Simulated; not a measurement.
# Si22H28 ring sphere (Si22H28): one molecule under many settings, part 2 of 2

Gaussian basis; the settings change from run to run. The steps go on from the part before.

## 5. B3LYP5/def2-mTZVP

This run has density fitting with def2-universal-jkfit, finite nuclei.

The input, in.yaml:

```yaml
crystal:
  periodic: [false, false, false]
  atoms:
    - {symbol: Si, position_ang: [-3.609462, -0.897572, -1.824087]}
    - {symbol: Si, position_ang: [-3.607409, 1.826913, 0.899144]}
    - {symbol: Si, position_ang: [-0.899175, -0.899060, -4.549528]}
    - {symbol: Si, position_ang: [-0.902638, -3.608766, -1.822267]}
    - {symbol: Si, position_ang: [-0.892656, -0.891777, 0.893708]}
    - {symbol: Si, position_ang: [1.822621, -3.609438, 0.900177]}
    - {symbol: Si, position_ang: [1.811806, -0.892323, -1.812906]}
    - {symbol: Si, position_ang: [1.825705, -0.898636, 3.608708]}
    - {symbol: Si, position_ang: [-0.889906, 1.812263, -1.813174]}
    - {symbol: Si, position_ang: [-0.895032, 4.550465, 0.896025]}
    - {symbol: Si, position_ang: [1.814260, 1.812168, 0.889434]}
    - {symbol: Si, position_ang: [-0.897203, 1.826793, 3.608273]}
    - {symbol: Si, position_ang: [4.549539, -0.900241, 0.896899]}
    - {symbol: Si, position_ang: [-2.261346, -2.259385, -3.192901]}
    - {symbol: Si, position_ang: [-2.257109, 0.460688, -0.459430]}
    - {symbol: Si, position_ang: [-2.257025, 3.195940, 2.258529]}
    - {symbol: Si, position_ang: [0.458865, 0.457732, -3.186392]}
    - {symbol: Si, position_ang: [0.458490, -2.257784, -0.459163]}
    - {symbol: Si, position_ang: [0.461193, 0.460822, 2.257487]}
    - {symbol: Si, position_ang: [3.193251, -2.260491, 2.259386]}
    - {symbol: Si, position_ang: [3.186157, 0.457254, -0.460293]}
    - {symbol: Si, position_ang: [0.461127, 3.185342, -0.460744]}
    - {symbol: H, position_ang: [-4.496023, -0.021744, -2.675585]}
    - {symbol: H, position_ang: [-4.492465, -1.756952, -0.952425]}
    - {symbol: H, position_ang: [-4.489641, 0.955811, 1.759895]}
    - {symbol: H, position_ang: [-4.494760, 2.678478, 0.024180]}
    - {symbol: H, position_ang: [-1.763227, -0.034296, -5.434456]}
    - {symbol: H, position_ang: [-0.035493, -1.763846, -5.434782]}
    - {symbol: H, position_ang: [-1.764272, -4.487901, -0.948906]}
    - {symbol: H, position_ang: [-0.029348, -4.499249, -2.672265]}
    - {symbol: H, position_ang: [-1.765554, -1.763756, 1.766844]}
    - {symbol: H, position_ang: [0.950090, -4.490097, 1.761089]}
    - {symbol: H, position_ang: [2.673091, -4.498390, 0.025782]}
    - {symbol: H, position_ang: [2.674770, -1.784972, -2.676013]}
    - {symbol: H, position_ang: [0.953522, -1.757953, 4.491253]}
    - {symbol: H, position_ang: [2.678220, -0.024203, 4.495673]}
    - {symbol: H, position_ang: [-1.781553, 2.676034, -2.676518]}
    - {symbol: H, position_ang: [-1.758827, 5.435761, 0.031393]}
    - {symbol: H, position_ang: [-0.030062, 5.435578, 1.759663]}
    - {symbol: H, position_ang: [2.678611, 2.675645, 1.780365]}
    - {symbol: H, position_ang: [-1.757905, 0.955386, 4.490243]}
    - {symbol: H, position_ang: [-0.022297, 2.678260, 4.495783]}
    - {symbol: H, position_ang: [5.434110, -1.765148, 0.032626]}
    - {symbol: H, position_ang: [5.435357, -0.036070, 1.760628]}
    - {symbol: H, position_ang: [-3.134535, -3.131800, -4.066647]}
    - {symbol: H, position_ang: [-3.128844, 4.071102, 3.130911]}
    - {symbol: H, position_ang: [1.342345, 1.340263, -4.039021]}
    - {symbol: H, position_ang: [4.067335, -3.133222, 3.131938]}
    - {symbol: H, position_ang: [4.038725, 1.339622, -1.344016]}
    - {symbol: H, position_ang: [1.344548, 4.036750, -1.344526]}
basis:
  gaussian: {orbitals: def2-mTZVP, fitting: {mean_field: def2-universal-jkfit}, nuclear_model: gaussian}
hamiltonian: {xc: {name: B3LYP5}}
scf: {omitted_lower_state_checks: [starts]}
output: {forces: true}
```

Started as:

```console
$ dft run in.yaml --threads 2 --pin off --events-out ev --progress --plain --max-ram 32768MiB --backend cuda --devices 0, --max-vram 18GiB
```

Output:

```text
Functional definition: B3LYP5
  name "B3LYP5"
  cite "Stephens, Devlin, Chabalowski & Frisch, J. Phys. Chem. 98, 11623 (1994) doi:10.1021/j100096a001"
  cite "Becke, Phys. Rev. A 38, 3098 (1988) doi:10.1103/PhysRevA.38.3098"
  cite "Lee, Yang & Parr, Phys. Rev. B 37, 785 (1988) doi:10.1103/PhysRevB.37.785"
  cite "Vosko, Wilk & Nusair, Can. J. Phys. 58, 1200 (1980) doi:10.1139/p80-159"
  parameter a0 = 0.2
  parameter ax = 0.72
  parameter ac = 0.81
  exchange = (1 - a0 - ax)*slater_x + ax*b88_x + a0*exact_x
  correlation = (1 - ac)*vwn5_c + ac*lyp_c
these checks for a lower state are left out or cut short: starts
3320 factors; integrals over basis functions are off by at most 5.7e-1 eV
mean field evaluation 1: about -173744.0234 eV, gradient 2.7e1 eV
mean field evaluation 2: about -173746.5110 eV, gradient 1.0e1 eV
mean field evaluation 4: about -173746.8550 eV, gradient 2.7e0 eV
mean field evaluation 8: about -173746.8768 eV, gradient 1.5e-1 eV
mean field evaluation 16: about -173746.8769 eV, gradient 2.8e-5 eV
mean field -173746.87688118 eV, -6385.0799555204 hartree, gradient 2.8e-5 eV, S^2 0.000000; 0 other end points of the search recorded, 0 dependent functions left out
the calculation of the forces begins
reference -173746.87753836 eV, -6385.0799796714 hartree; 168, 168 occupied and 400, 400 virtual orbitals, 3320 factors
Total energy: -173746.87753836 eV, -6385.0799796714 hartree
Atom 0 at    -3.609462    -0.897572    -1.824087 Å, force    -0.428730    -0.041026    -0.041419 eV/Å
Atom 1 at    -3.607409     1.826913     0.899144 Å, force    -0.428645     0.041572     0.041737 eV/Å
Atom 2 at    -0.899175    -0.899060    -4.549528 Å, force    -0.002480    -0.002173    -0.453890 eV/Å
Atom 3 at    -0.902638    -3.608766    -1.822267 Å, force    -0.041787    -0.428818    -0.040854 eV/Å
Atom 4 at    -0.892656    -0.891777     0.893708 Å, force    -0.190372    -0.189977     0.189542 eV/Å
Atom 5 at     1.822621    -3.609438     0.900177 Å, force     0.041124    -0.428783     0.041752 eV/Å
Atom 6 at     1.811806    -0.892323    -1.812906 Å, force     0.256945    -0.112254    -0.256512 eV/Å
Atom 7 at     1.825705    -0.898636     3.608708 Å, force     0.041109    -0.041466     0.428711 eV/Å
Atom 8 at    -0.889906     1.812263    -1.813174 Å, force    -0.111800     0.256981    -0.256607 eV/Å
Atom 9 at    -0.895032     4.550465     0.896025 Å, force    -0.001652     0.454460     0.001718 eV/Å
Atom 10 at     1.814260     1.812168     0.889434 Å, force     0.256921     0.256416     0.111591 eV/Å
Atom 11 at    -0.897203     1.826793     3.608273 Å, force    -0.041608     0.041171     0.428635 eV/Å
Atom 12 at     4.549539    -0.900241     0.896899 Å, force     0.454404    -0.002190     0.001847 eV/Å
Atom 13 at    -2.261346    -2.259385    -3.192901 Å, force    -0.246533    -0.246139    -0.244030 eV/Å
Atom 14 at    -2.257109     0.460688    -0.459430 Å, force    -0.234922     0.004107    -0.003770 eV/Å
Atom 15 at    -2.257025     3.195940     2.258529 Å, force    -0.246716     0.244644     0.246431 eV/Å
Atom 16 at     0.458865     0.457732    -3.186392 Å, force     0.176207     0.175977    -0.333676 eV/Å
Atom 17 at     0.458490    -2.257784    -0.459163 Å, force     0.003632    -0.235018    -0.003232 eV/Å
Atom 18 at     0.461193     0.460822     2.257487 Å, force     0.003616     0.003679     0.234493 eV/Å
Atom 19 at     3.193251    -2.260491     2.259386 Å, force     0.244320    -0.246847     0.246387 eV/Å
Atom 20 at     3.186157     0.457254    -0.460293 Å, force     0.334190     0.175660    -0.175920 eV/Å
Atom 21 at     0.461127     3.185342    -0.460744 Å, force     0.175956     0.334033    -0.175920 eV/Å
Atom 22 at    -4.496023    -0.021744    -2.675585 Å, force     0.173676    -0.209764     0.202725 eV/Å
Atom 23 at    -4.492465    -1.756952    -0.952425 Å, force     0.173316     0.205830    -0.207603 eV/Å
Atom 24 at    -4.489641     0.955811     1.759895 Å, force     0.173122     0.207822    -0.205839 eV/Å
Atom 25 at    -4.494760     2.678478     0.024180 Å, force     0.174126    -0.202833     0.209473 eV/Å
Atom 26 at    -1.763227    -0.034296    -5.434456 Å, force     0.203337    -0.203824     0.172934 eV/Å
Atom 27 at    -0.035493    -1.763846    -5.434782 Å, force    -0.203334     0.203452     0.173227 eV/Å
Atom 28 at    -1.764272    -4.487901    -0.948906 Å, force     0.206133     0.172195    -0.208267 eV/Å
Atom 29 at    -0.029348    -4.499249    -2.672265 Å, force    -0.209078     0.174924     0.202292 eV/Å
Atom 30 at    -1.765554    -1.763756     1.766844 Å, force     0.180105     0.179889    -0.179679 eV/Å
Atom 31 at     0.950090    -4.490097     1.761089 Å, force     0.208042     0.172780    -0.205819 eV/Å
Atom 32 at     2.673091    -4.498390     0.025782 Å, force    -0.202495     0.174531     0.209286 eV/Å
Atom 33 at     2.674770    -1.784972    -2.676013 Å, force    -0.181424     0.189620     0.180900 eV/Å
Atom 34 at     0.953522    -1.757953     4.491253 Å, force     0.208041     0.205730    -0.172828 eV/Å
Atom 35 at     2.678220    -0.024203     4.495673 Å, force    -0.203180    -0.209323    -0.173973 eV/Å
Atom 36 at    -1.781553     2.676034    -2.676518 Å, force     0.189555    -0.181560     0.181003 eV/Å
Atom 37 at    -1.758827     5.435761     0.031393 Å, force     0.202946    -0.173407     0.203419 eV/Å
Atom 38 at    -0.030062     5.435578     1.759663 Å, force    -0.203372    -0.173231    -0.203056 eV/Å
Atom 39 at     2.678611     2.675645     1.780365 Å, force    -0.181420    -0.181190    -0.189145 eV/Å
Atom 40 at    -1.757905     0.955386     4.490243 Å, force     0.206080     0.207987    -0.172596 eV/Å
Atom 41 at    -0.022297     2.678260     4.495783 Å, force    -0.209448    -0.203034    -0.174153 eV/Å
Atom 42 at     5.434110    -1.765148     0.032626 Å, force    -0.173304     0.203326     0.203318 eV/Å
Atom 43 at     5.435357    -0.036070     1.760628 Å, force    -0.173398    -0.203337    -0.203176 eV/Å
Atom 44 at    -3.134535    -3.131800    -4.066647 Å, force     0.185798     0.185726     0.183366 eV/Å
Atom 45 at    -3.128844     4.071102     3.130911 Å, force     0.185624    -0.183634    -0.185815 eV/Å
Atom 46 at     1.342345     1.340263    -4.039021 Å, force    -0.190573    -0.190454     0.177626 eV/Å
Atom 47 at     4.067335    -3.133222     3.131938 Å, force    -0.183536     0.185834    -0.185756 eV/Å
Atom 48 at     4.038725     1.339622    -1.344016 Å, force    -0.177996    -0.190359     0.190550 eV/Å
Atom 49 at     1.344548     4.036750    -1.344526 Å, force    -0.190525    -0.177704     0.190572 eV/Å
Dipole moment:     0.017487     0.017148    -0.017544 e Å
Checks for a lower state left out: starts
```

It took 13 s on 1 × H100 (card shared with other runs) with 2 threads of AMD EPYC 7R13, shared host; peak host memory 2 GiB.

Largest force 0.454 eV/Å, dipole 0.14 D.

## 6. All runs side by side

```csv
level,charge,multiplicity,geometry,functions,energy (eV),time
PBE0/cc-pVDZ,-1,2,scaled,536,-173699.879,34 s
HSE06/cc-pVDZ,0,1,relaxed,536,-173695.145,15 s
revPBE0/cc-pVDZ,0,1,shaken,536,-173745.522,12 s
B3LYP5/def2-mTZVP,0,1,relaxed,568,-173746.878,13 s
```

## 7. Results

What follows sums up all 2 parts.

```
                                         quantity                  value
                                             runs                      4
                                         quickest  revPBE0/cc-pVDZ, 12 s
                                          slowest     PBE0/cc-pVDZ, 34 s
spread of total energies, same state and geometry                51.7 eV
                  dipole, same state and geometry         0.10 to 0.14 D
```

What this shows: Run time spans a factor of 3, from revPBE0/cc-pVDZ to PBE0/cc-pVDZ. The jobs differ in tasks and options as well as level. The totals spread over 52 eV; they can't be compared across methods or bases. At the PBE-D4/def2-SVP geometry and in the same state, runs without warnings or point charges leave forces up to 0.45 eV/Å (B3LYP5/def2-mTZVP).
